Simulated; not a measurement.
# MoTe2 (P6_3/mmc): from the listed cell to zero pressure, part 2 of 4

Where does the pressure of MoTe2 (P6_3/mmc) vanish?

DFT r²SCAN, scalar-relativistic, plane waves, PAW. Earlier steps stand in the parts before. The runs add the D3(BJ) dispersion term to the functional named.

### Step 3. Another level, run 2

File input.yaml:

```yaml
crystal:
  lattice:
    - [3.4958960953, 0.0, 0.0]
    - [-1.7479480476, 3.0275348275, 0.0]
    - [0.0, 0.0, 13.6856818211]
  atoms:
    - { symbol: Te, position: [0.3333333333, 0.6666666667, 0.6170855419] }
    - { symbol: Te, position: [0.6666666667, 0.3333333333, 0.1170855419] }
    - { symbol: Te, position: [0.3333333333, 0.6666666667, 0.8829144581] }
    - { symbol: Te, position: [0.6666666667, 0.3333333333, 0.3829144581] }
    - { symbol: Mo, position: [0.3333333333, 0.6666666667, 0.25] }
    - { symbol: Mo, position: [0.6666666667, 0.3333333333, 0.75] }
basis:
  ecutwfc: 500
  ecutrho_ratio: 4
kpoints:
  mp_grid: { grid: [10, 10, 2] }
hamiltonian:
  xc: r2scan
  dispersion: d3bj
scf:
  occupations: { method: gaussian, width: 0.05 }
output:
  forces: true
  stress: true
  eigenvalues: true
relax:
  f_tol: 0.02
  max_steps: 40
  cell: { stress_tol: 0.2, fix: [volume] }
```

Started as:

```console
$ dft run input.yaml --threads 4 --pin off --max-ram 10240MiB --backend cpu --events-out ev --progress --plain --runs-dir out
```

The program printed:

```text
Warning: the engine holds no damping parameters fitted to this dispersion correction and functional, so the run takes those fitted to r2scan beside the three-body term, which d3bj leaves out (hamiltonian.dispersion, under Limitations)
Warning: RAYON_NUM_THREADS=4 ignored (pool sized by the plan → 4); use --threads N
Engine: dft, aarch64-unknown-linux-gnu
Pseudopotentials: kind: paw
Pseudopotential: Te, paw, valence charge 16, recommended cutoff 500 eV (meta_gga), Te.paw
Pseudopotential: Mo, paw, valence charge 14, recommended cutoff 500 eV (meta_gga), Mo.paw
Functional definition: r2SCAN
  parameter k0 = 0.174
  parameter k1 = 0.065
  parameter a1 = 4.9479
  exchange = r2scan_x(k0 = k0, k1 = k1, a1 = a1)
  correlation = r2scan_c
Crystal: 6 atoms, lattice volume = 144.849 Å³
Basis set: ecut = 500 eV, 3661 PW (Γ), exchange–correlation on 108×108×400 points (64 copies of the dense FFT grid, shifted against one another)
Bands: 56, of which v1, the nominal top of the filled ones, is band 46 counted from 1 (45 counted from 0)
Symmetry: 24 space group operations
Space group: P63/mmc (ITA 194), of the structure as read, at distance tolerance 5.3e-5 Å
k-points: 28 of 200
Non-local potential: Te, projectors of the file, l = 0: 2, l = 1: 2, l = 2: 2, l = 3: 2
Non-local potential: Mo, projectors of the file, l = 0: 3, l = 1: 2, l = 2: 2, l = 3: 1
PAW form: soft (Blöchl's): semilocal exchange-correlation on the pseudo side does not see the compensation charge
PAW frozen core: Te, regenerated for the run's functional (the file was generated under x = pbe(κ = 0.804, μ = 0.2195149727645171), c = pbe(β = 0.06672455060314922))
PAW frozen core: Mo, regenerated for the run's functional (the file was generated under x = pbe(κ = 0.804, μ = 0.2195149727645171), c = pbe(β = 0.06672455060314922))
PAW one-centre angular grid: Te, 590 points (default); XC on 160 Gauss nodes
PAW one-centre angular grid: Mo, 590 points (default); XC on 160 Gauss nodes
Initial density: superposition of atomic densities (neutral atoms: chi_scale 0, normalization atom), corrected by the library's trained network
Initial wavefunctions: pseudopotential atomic-orbital guess
Functional: x = r2scan, c = r2scan; τ floored in thin density (d = 2e-4 eV/Å³)
SCF iter   1: F=—  HF=-37917.609109 eV  |F-HF|=—  |Δ(HF+E_count)|=         —  Δρ=9.08e-3  dr2=2.30e-1  dr2_τ=3.97e-2  ethr=1.77e-3  ⟨swp⟩=7.6  Hψ=6195  notcnv=0  defer=1
preconditioner: auto → Resta (q_TF=auto, 2.530 Å⁻¹)  ε∞=6.4  [insulator: Δε(μ)=0.692 eV  Ē_g=7.992 eV  σ=0.050 eV  W_gap=1.00  n_scr=52 (ndim 8)  ℏωp=18.5 eV  f_vac=0.011  D(μ)=0.00/eV (n_scr^D=0)  ε∞_Penn≈6.4]
SCF iter   2: F=—  HF=-37917.673329 eV  |F-HF|=—  |Δ(HF+E_count)|=   6.42e-2  Δρ=4.66e-3  dr2=4.36e-2  dr2_τ=1.26e-2  ethr=2.49e-4  ⟨swp⟩=2.9  Hψ=2599  notcnv=0  defer=73
SCF iter   3: F=—  HF=-37917.673816 eV  |F-HF|=—  |Δ(HF+E_count)|=   4.87e-4  Δρ=2.75e-3  dr2=4.30e-3  dr2_τ=2.54e-4  ethr=4.74e-5  ⟨swp⟩=2.0  Hψ=1805  notcnv=0  defer=73
SCF iter   4: F=—  HF=-37917.679496 eV  |F-HF|=—  |Δ(HF+E_count)|=   5.68e-3  Δρ=2.37e-4  dr2=7.48e-5  dr2_τ=8.29e-6  ethr=4.67e-6  ⟨swp⟩=2.0  Hψ=2185  notcnv=0  defer=73
SCF iter   5: F=—  HF=-37917.679534 eV  |F-HF|=—  |Δ(HF+E_count)|=   3.81e-5  Δρ=7.66e-5  dr2=7.26e-6  dr2_τ=2.64e-7  ethr=8.13e-8  ⟨swp⟩=2.0  Hψ=1999  notcnv=0  defer=73
SCF iter   6: F=—  HF=-37917.679541 eV  |F-HF|=—  |Δ(HF+E_count)|=   6.52e-6  Δρ=1.65e-5  dr2=5.48e-7  dr2_τ=2.33e-8  ethr=7.89e-9  ⟨swp⟩=2.0  Hψ=1999  notcnv=0  defer=73
SCF iter   7: F=-37917.679541 eV  HF=-37917.679541 eV  |F-HF|=1.48e-8  |Δ(HF+E_count)|=   5.05e-7  Δρ=4.11e-6  dr2=2.08e-8  dr2_τ=1.65e-9  ethr=1.09e-10  ⟨swp⟩=11.5  Hψ=7044  notcnv=0
SCF 1 converged in 7 iterations: F = -37917.679541 eV  dr2 = 2.08e-8
relax step   1: F+E_penalty+E_count = -37917.67954121 eV  Δ(F+E_penalty+E_count) = +0.000e0 eV  max|allowed force component| = 3.052e-1 eV/Å  Δτ_max = 0.0000 Å  P = +1.264 GPa  Ω = 144.849 Å³  fix = [volume]  reactions: volume +1.264 GPa  (7 SCF iters, dr2 threshold 1.00e-7 eV, accepted)
[... 12 lines left out ...]
relax step   2: F+E_penalty+E_count = -37917.55803476 eV  Δ(F+E_penalty+E_count) = +1.215e-1 eV  max|allowed force component| = 1.085e0 eV/Å  Δτ_max = 0.0786 Å  P = +6.563 GPa  Ω = 144.849 Å³  energy of the carried Pulay correction = +1.067e-17 eV  fix = [volume]  (7 SCF iters, dr2 threshold 6.00e-7 eV, rejected (line search))
[... 12 lines left out ...]
relax step   3: F+E_penalty+E_count = -37917.69152537 eV  Δ(F+E_penalty+E_count) = -1.198e-2 eV  max|allowed force component| = 2.127e-2 eV/Å  Δτ_max = 0.0155 Å  P = +2.286 GPa  Ω = 144.849 Å³  fix = [volume]  reactions: volume +2.286 GPa  (9 SCF iters, accepted)
[... 9 lines left out ...]
relax step   4: F+E_penalty+E_count = -37917.69161177 eV  Δ(F+E_penalty+E_count) = -8.640e-5 eV  max|allowed force component| = 5.779e-3 eV/Å  Δτ_max = 0.0037 Å  P = +2.449 GPa  Ω = 144.849 Å³  energy of the carried Pulay correction = +8.005e-16 eV  fix = [volume]  reactions: volume +2.449 GPa  (6 SCF iters, dr2 threshold 2.83e-8 eV, accepted)
[... 9 lines left out ...]
relax step   5: F+E_penalty+E_count = -37917.69160412 eV  Δ(F+E_penalty+E_count) = +7.651e-6 eV  max|allowed force component| = 5.772e-3 eV/Å  Δτ_max = 0.0000 Å  P = +2.449 GPa  Ω = 144.849 Å³  fix = [volume]  reactions: volume +2.449 GPa  stress off target by 7.19e-2 GPa on what of the cell is left free  SCF on the basis re-selected at this cell (its energy is not comparable with the rows above)  (4 SCF iters)
basis re-selected at this cell: Δ(F+E_penalty+E_count) = +7.651e-6 eV, ΔP = -0.000 GPa vs the last step (what re-selecting the basis moved, of the pressure what is left beyond the Pulay correction that the steps carried, after the strain that the cell walked since its last selection, with what the two solves' SCF thresholds leave and, on support functions, any second-order correction that the steps lacked; it is no measure of the basis error at this ecutwfc). This SCF's stress stands 7.19e-2 GPa from its target on what of the cell is left free (relax.cell.stress_tol is 2.00e-1 GPa) and its largest allowed force component is 5.77e-3 eV/Å (relax.f_tol is 2.00e-2 eV/Å): within both
SCF converged after 4 iterations
Free energy (F): -37917.691604 eV
Harris-Foulkes:  -37917.691604 eV  (|F-HF|=1.99e-9)
Internal energy: -37917.691604 eV  (E = F + TS)
E sigma→0 (E₀):  -37917.691604 eV
Fermi energy:    13.413238 eV
--- Per-component energies (eV) ---
  E_band       = -1166.950112
  E_kinetic    = 1609.682959
  E_local      = -7010.088594  (includes V_loc(G=0)·N_el)
  E_nonlocal   = -953.341266
  E_hartree    = 3973.194544
  E_xc         = -820.639004
  E_vxc        = -962.786863  (∫ρ·V_xc dr)
  E_paw        = -25182.468165  (= ΣΔE_a)
  E_vpaw       = -1857.825741  (= ΣTr[D̂ρ^β])
  E_aug_tail   = -0.000137  (compensation charges beyond the density's cutoff)
  E_vtau       = 61.020044  (kinetic-family band-sum trace: ∫τ·v_τ [+ j·A + Jᵃ·Aᵃ] dr)
  E_ewald      = -9533.163688
  E_disp       = -1.565267  (pairwise vdW)
  E_core_change = 0.697015  (= ΣΔE_core)
  E_smearing   = -0.000000  (= −TS)
  E_closure    = -0.000000  (closes the sum)
  Σ components = -37917.691604   (vs F -37917.691604, Δ=0.00e0)
--- Forces (eV/Å), atoms counted from 1 ---
  atom   1  Te     0.00000000    -0.00000000    -0.00577198
  atom   2  Te    -0.00000000     0.00000000    -0.00577198
  atom   3  Te     0.00000000    -0.00000000     0.00577198
  atom   4  Te    -0.00000000     0.00000000     0.00577198
  atom   5  Mo     0.00000000    -0.00000000    -0.00000000
  atom   6  Mo    -0.00000000     0.00000000     0.00000000
  max |Σ_I F_I| component: 1.62e-17 eV/Å
--- Stress (GPa, compression-positive) ---
        2.484628       0.000000       0.000000
        0.000000       2.484628       0.000000
        0.000000       0.000000       2.376729
  P = ⅓ Tr σ = 2.4487 GPa (24.487 kbar)
--- Band table (eV; the first three rows and the last of 28) ---
  k-point 0: bands = ["-49.7920", "-49.7920", "-24.6652", "-24.6652", "-24.6644", "-24.6644", "-24.6459", "-24.6459", "-24.6454", "-24.6454", "-24.5918", "-24.5918", "-24.5888", "-24.5888", "-24.5780", "-24.5780", "-24.5753", "-24.5753", "-24.5661", "-24.5639", "-24.5555", "-24.5534", "-23.2333", "-23.2332", "-23.0650", "-23.0650", "-23.0650", "-23.0650", "-0.7820", "-0.3522", "0.1276", "0.8048", "6.6185", "8.2027", "9.5763", "11.0174", "11.0174", "11.0400", "11.0400", "11.8354", "11.8354", "11.8498", "11.8853", "11.8853", "12.7835", "13.0623", "16.0362", "16.0362", "16.2134", "16.2134", "16.2673", "16.2673", "16.6103", "16.6103", "19.5334", "19.8262"]
[... 3 lines left out ...]
--- Relaxed structure (4 steps of the walk, 3 accepted, 1 SCFs on fresh bases) ---
  F+E_penalty+E_count = -37917.69160412 eV   max|allowed force component| = 5.772e-3 eV/Å   (the final SCF, on the basis selected at the relaxed cell)
  cell:  # Å, volume = 144.8485 Å³
    - [3.497147995451789, -2.887778454662122e-11, 0.0]
    - [-1.7485739977008856, 3.0286190048695145, 0.0]
    - [0.0, 0.0, 13.67588524360206]
  atoms:
    - { symbol: Te, position: [0.3333333333333333, 0.6666666666666665, 0.6184867607181331] }
    - { symbol: Te, position: [0.6666666666666665, 0.3333333333333332, 0.11848676071813301] }
    - { symbol: Te, position: [0.3333333333333333, 0.6666666666666665, 0.8815132392818671] }
    - { symbol: Te, position: [0.6666666666666665, 0.3333333333333332, 0.3815132392818671] }
    - { symbol: Mo, position: [0.3333333333333333, 0.6666666666666665, 0.25] }
    - { symbol: Mo, position: [0.6666666666666665, 0.3333333333333332, 0.75] }
```

Run time: 36 s. Hardware: 4 threads of Arm Neoverse V1, shared host; peak memory 0.94 GiB.

Step by step:

| step | energy from step 1 (meV/atom) | largest force component (eV/Å) | pressure (GPa) | volume (Å³/atom) |
| --- | --- | --- | --- | --- |
| 1 | 0.0 | 0.305 | 1.26 | 24.141 |
| 2 | 20.3 | 1.085 | 6.56 | 24.141 |
| 3 | -2.0 | 0.021 | 2.29 | 24.141 |
| 4 | -2.0 | 0.006 | 2.45 | 24.141 |
| 5 | -2.0 | 0.006 | 2.45 | 24.141 |

Step 1 is the start. Step 2 was tried and not accepted. Step 5 repeats the geometry before it on a plane-wave basis chosen anew for the final cell, which leaves the energy as it was. The run keeps the 24 symmetry operations that it found, so it can't reach a distortion that breaks them.

This gives: volume 24.141 Å³/atom, pressure 2.45 GPa, mesh gap 0.71 eV.

### Step 4. Volume adjusted, run 3

File input.yaml:

```yaml
crystal:
  lattice:
    - [3.5160749999, 0.0, 0.0]
    - [-1.7580374999, 3.0450102716, 0.0]
    - [0.0, 0.0, 13.7499008534]
  atoms:
    - { symbol: Te, position: [0.3333333333, 0.6666666667, 0.6184867607] }
    - { symbol: Te, position: [0.6666666667, 0.3333333333, 0.1184867607] }
    - { symbol: Te, position: [0.3333333333, 0.6666666667, 0.8815132393] }
    - { symbol: Te, position: [0.6666666667, 0.3333333333, 0.3815132393] }
    - { symbol: Mo, position: [0.3333333333, 0.6666666667, 0.25] }
    - { symbol: Mo, position: [0.6666666667, 0.3333333333, 0.75] }
basis:
  ecutwfc: 500
  ecutrho_ratio: 4
kpoints:
  mp_grid: { grid: [10, 10, 2] }
hamiltonian:
  xc: r2scan
  dispersion: d3bj
scf:
  occupations: { method: gaussian, width: 0.05 }
output:
  forces: true
  stress: true
  eigenvalues: true
relax:
  f_tol: 0.01
  max_steps: 40
  cell: { stress_tol: 0.1, fix: [volume] }
```

Started as:

```console
$ dft run input.yaml --threads 4 --pin off --max-ram 10240MiB --backend cpu --events-out ev --progress --plain --runs-dir out
```

The program printed:

```text
Warning: the engine holds no damping parameters fitted to this dispersion correction and functional, so the run takes those fitted to r2scan beside the three-body term, which d3bj leaves out (hamiltonian.dispersion, under Limitations)
Warning: RAYON_NUM_THREADS=4 ignored (pool sized by the plan → 4); use --threads N
[... 10 set-up lines as earlier in the session ...]
Crystal: 6 atoms, lattice volume = 147.213 Å³
Basis set: ecut = 500 eV, 3747 PW (Γ), exchange–correlation on 108×108×432 points (64 copies of the dense FFT grid, shifted against one another)
Bands: 56, of which v1, the nominal top of the filled ones, is band 46 counted from 1 (45 counted from 0)
[... 2 set-up lines as earlier in the session ...]
k-points: 28 of 200
[... 10 set-up lines as earlier in the session ...]
SCF iter   1: F=—  HF=-37917.648106 eV  |F-HF|=—  |Δ(HF+E_count)|=         —  Δρ=9.01e-3  dr2=2.38e-1  dr2_τ=4.00e-2  ethr=1.77e-3  ⟨swp⟩=7.8  Hψ=6235  notcnv=0  defer=1
preconditioner: auto → Resta (q_TF=auto, 2.523 Å⁻¹)  ε∞=6.3  [insulator: Δε(μ)=0.719 eV  Ē_g=7.948 eV  σ=0.050 eV  W_gap=1.00  n_scr=52 (ndim 8)  ℏωp=18.4 eV  f_vac=0.015  D(μ)=0.00/eV (n_scr^D=0)  ε∞_Penn≈6.3]
SCF iter   2: F=—  HF=-37917.708222 eV  |F-HF|=—  |Δ(HF+E_count)|=   6.01e-2  Δρ=4.69e-3  dr2=4.41e-2  dr2_τ=1.29e-2  ethr=2.59e-4  ⟨swp⟩=2.9  Hψ=2590  notcnv=0  defer=73
SCF iter   3: F=—  HF=-37917.708566 eV  |F-HF|=—  |Δ(HF+E_count)|=   3.44e-4  Δρ=2.73e-3  dr2=4.44e-3  dr2_τ=2.64e-4  ethr=4.79e-5  ⟨swp⟩=2.0  Hψ=1823  notcnv=0  defer=73
SCF iter   4: F=—  HF=-37917.714092 eV  |F-HF|=—  |Δ(HF+E_count)|=   5.53e-3  Δρ=2.46e-4  dr2=8.23e-5  dr2_τ=8.27e-6  ethr=4.83e-6  ⟨swp⟩=2.0  Hψ=2185  notcnv=0  defer=73
SCF iter   5: F=—  HF=-37917.714226 eV  |F-HF|=—  |Δ(HF+E_count)|=   1.34e-4  Δρ=7.73e-5  dr2=7.45e-6  dr2_τ=2.66e-7  ethr=8.95e-8  ⟨swp⟩=2.1  Hψ=2133  notcnv=0  defer=73
SCF iter   6: F=—  HF=-37917.714233 eV  |F-HF|=—  |Δ(HF+E_count)|=   7.01e-6  Δρ=1.70e-5  dr2=5.58e-7  dr2_τ=2.21e-8  ethr=8.10e-9  ⟨swp⟩=2.0  Hψ=1999  notcnv=0  defer=73
SCF iter   7: F=-37917.714233 eV  HF=-37917.714233 eV  |F-HF|=1.70e-8  |Δ(HF+E_count)|=   5.89e-7  Δρ=4.44e-6  dr2=2.49e-8  dr2_τ=2.02e-9  ethr=1.09e-10  ⟨swp⟩=11.4  Hψ=7043  notcnv=0
SCF 1 converged in 7 iterations: F = -37917.714233 eV  dr2 = 2.49e-8
relax step   1: F+E_penalty+E_count = -37917.71423333 eV  Δ(F+E_penalty+E_count) = +0.000e0 eV  max|allowed force component| = 2.168e-1 eV/Å  Δτ_max = 0.0000 Å  P = +0.644 GPa  Ω = 147.213 Å³  fix = [volume]  reactions: volume +0.644 GPa  (7 SCF iters, dr2 threshold 1.00e-7 eV, accepted)
[... 12 lines left out ...]
relax step   2: F+E_penalty+E_count = -37917.65504225 eV  Δ(F+E_penalty+E_count) = +5.919e-2 eV  max|allowed force component| = 7.405e-1 eV/Å  Δτ_max = 0.0630 Å  P = +4.528 GPa  Ω = 147.213 Å³  energy of the carried Pulay correction = -1.585e-17 eV  fix = [volume]  (7 SCF iters, dr2 threshold 6.00e-7 eV, rejected (line search))
[... 12 lines left out ...]
relax step   3: F+E_penalty+E_count = -37917.72055814 eV  Δ(F+E_penalty+E_count) = -6.325e-3 eV  max|allowed force component| = 1.494e-2 eV/Å  Δτ_max = 0.0163 Å  P = +1.523 GPa  Ω = 147.213 Å³  energy of the carried Pulay correction = -1.585e-17 eV  fix = [volume]  reactions: volume +1.523 GPa  (9 SCF iters, accepted)
[... 9 lines left out ...]
relax step   4: F+E_penalty+E_count = -37917.72055757 eV  Δ(F+E_penalty+E_count) = +5.773e-7 eV  max|allowed force component| = 1.025e-2 eV/Å  Δτ_max = 0.0006 Å  P = +1.552 GPa  Ω = 147.213 Å³  energy of the carried Pulay correction = -1.585e-17 eV  fix = [volume]  (6 SCF iters, dr2 threshold 4.50e-8 eV, rejected (line search))
[... 10 lines left out ...]
relax step   5: F+E_penalty+E_count = -37917.72066148 eV  Δ(F+E_penalty+E_count) = -1.033e-4 eV  max|allowed force component| = 2.374e-5 eV/Å  Δτ_max = 0.0001 Å  P = +1.550 GPa  Ω = 147.213 Å³  energy of the carried Pulay correction = -5.284e-18 eV  fix = [volume]  reactions: volume +1.550 GPa  (7 SCF iters, accepted)
[... 9 lines left out ...]
relax step   6: F+E_penalty+E_count = -37917.72066222 eV  Δ(F+E_penalty+E_count) = -7.340e-7 eV  max|allowed force component| = 3.766e-5 eV/Å  Δτ_max = 0.0000 Å  P = +1.550 GPa  Ω = 147.213 Å³  fix = [volume]  reactions: volume +1.550 GPa  stress off target by 4.07e-3 GPa on what of the cell is left free  SCF on the basis re-selected at this cell (its energy is not comparable with the rows above)  (4 SCF iters)
basis re-selected at this cell: Δ(F+E_penalty+E_count) = -7.340e-7 eV, ΔP = -0.000 GPa vs the last step (what re-selecting the basis moved, of the pressure what is left beyond the Pulay correction that the steps carried, after the strain that the cell walked since its last selection, with what the two solves' SCF thresholds leave and, on support functions, any second-order correction that the steps lacked; it is no measure of the basis error at this ecutwfc). This SCF's stress stands 4.07e-3 GPa from its target on what of the cell is left free (relax.cell.stress_tol is 1.00e-1 GPa) and its largest allowed force component is 3.77e-5 eV/Å (relax.f_tol is 1.00e-2 eV/Å): within both
SCF converged after 4 iterations
Free energy (F): -37917.720662 eV
Harris-Foulkes:  -37917.720662 eV  (|F-HF|=7.28e-12)
Internal energy: -37917.720662 eV  (E = F + TS)
E sigma→0 (E₀):  -37917.720662 eV
Fermi energy:    13.124895 eV
--- Per-component energies (eV) ---
  E_band       = -1192.479355
  E_kinetic    = 1608.421453
  E_local      = -7182.201398  (includes V_loc(G=0)·N_el)
  E_nonlocal   = -953.414215
  E_hartree    = 4046.742968
  E_xc         = -820.069579
  E_vxc        = -961.972714  (∫ρ·V_xc dr)
  E_paw        = -25182.430187  (= ΣΔE_a)
  E_vpaw       = -1857.799872  (= ΣTr[D̂ρ^β])
  E_aug_tail   = -0.000145  (compensation charges beyond the density's cutoff)
  E_vtau       = 61.001545  (kinetic-family band-sum trace: ∫τ·v_τ [+ j·A + Jᵃ·Aᵃ] dr)
  E_ewald      = -9433.927480
  E_disp       = -1.539093  (pairwise vdW)
  E_core_change = 0.697015  (= ΣΔE_core)
  E_smearing   = -0.000000  (= −TS)
  E_closure    = 0.000000  (closes the sum)
  Σ components = -37917.720662   (vs F -37917.720662, Δ=0.00e0)
--- Forces (eV/Å), atoms counted from 1 ---
  atom   1  Te    -0.00000000     0.00000000    -0.00003766
  atom   2  Te     0.00000000    -0.00000000    -0.00003766
  atom   3  Te    -0.00000000     0.00000000     0.00003766
  atom   4  Te     0.00000000    -0.00000000     0.00003766
  atom   5  Mo    -0.00000000     0.00000000     0.00000000
  atom   6  Mo     0.00000000    -0.00000000     0.00000000
  max |Σ_I F_I| component: 2.08e-17 eV/Å
--- Stress (GPa, compression-positive) ---
        1.551883      -0.000000      -0.000000
        0.000000       1.551883       0.000000
       -0.000000       0.000000       1.545777
  P = ⅓ Tr σ = 1.5498 GPa (15.498 kbar)
--- Band table (eV; the first three rows and the last of 28) ---
  k-point 0: bands = ["-50.0950", "-50.0950", "-24.9435", "-24.9435", "-24.9429", "-24.9429", "-24.9243", "-24.9243", "-24.9239", "-24.9239", "-24.8702", "-24.8702", "-24.8678", "-24.8678", "-24.8564", "-24.8564", "-24.8542", "-24.8542", "-24.8439", "-24.8420", "-24.8333", "-24.8314", "-23.5272", "-23.5271", "-23.3703", "-23.3703", "-23.3703", "-23.3703", "-0.9887", "-0.6040", "-0.0656", "0.5450", "6.4236", "7.9075", "9.3826", "10.7179", "10.7179", "10.7383", "10.7383", "11.5329", "11.5329", "11.5780", "11.5780", "11.6066", "12.4247", "12.7535", "15.7140", "15.7140", "15.8725", "15.8725", "15.9521", "15.9521", "16.2602", "16.2602", "19.1437", "19.4694"]
[... 3 lines left out ...]
--- Relaxed structure (5 steps of the walk, 3 accepted, 1 SCFs on fresh bases) ---
  F+E_penalty+E_count = -37917.72066222 eV   max|allowed force component| = 3.766e-5 eV/Å   (the final SCF, on the basis selected at the relaxed cell)
  cell:  # Å, volume = 147.2131 Å³
    - [3.5116405961553334, -2.883104424144925e-11, 0.0]
    - [-1.755820298052698, 3.041169965245665, 0.0]
    - [0.0, 0.0, 13.784648777075093]
  atoms:
    - { symbol: Te, position: [0.3333333333333333, 0.6666666666666666, 0.6196715495184224] }
    - { symbol: Te, position: [0.6666666666666665, 0.33333333333333326, 0.11967154951842257] }
    - { symbol: Te, position: [0.3333333333333333, 0.6666666666666666, 0.8803284504815774] }
    - { symbol: Te, position: [0.6666666666666665, 0.33333333333333326, 0.38032845048157726] }
    - { symbol: Mo, position: [0.3333333333333333, 0.6666666666666666, 0.24999999999999997] }
    - { symbol: Mo, position: [0.6666666666666665, 0.33333333333333326, 0.7499999999999998] }
```

Run time: 41 s. Hardware: 4 threads of Arm Neoverse V1, shared host; peak memory 0.96 GiB.

How the relaxation went:

| step | energy from step 1 (meV/atom) | largest force component (eV/Å) | pressure (GPa) | volume (Å³/atom) |
| --- | --- | --- | --- | --- |
| 1 | 0.0 | 0.217 | 0.64 | 24.536 |
| 2 | 9.9 | 0.740 | 4.53 | 24.536 |
| 3 | -1.1 | 0.015 | 1.52 | 24.536 |
| 4 | -1.1 | 0.010 | 1.55 | 24.536 |
| 5 | -1.1 | 0.000 | 1.55 | 24.536 |
| 6 | -1.1 | 0.000 | 1.55 | 24.536 |

Step 1 is the start. Steps 2, 4 were tried and not accepted. Step 6 repeats the geometry before it on a plane-wave basis chosen anew for the final cell, which leaves the energy as it was. The run keeps the 24 symmetry operations that it found, so it can't reach a distortion that breaks them.

In short: volume 24.536 Å³/atom, pressure 1.55 GPa, gap on the mesh 0.75 eV.

[end of part 2 of 4]
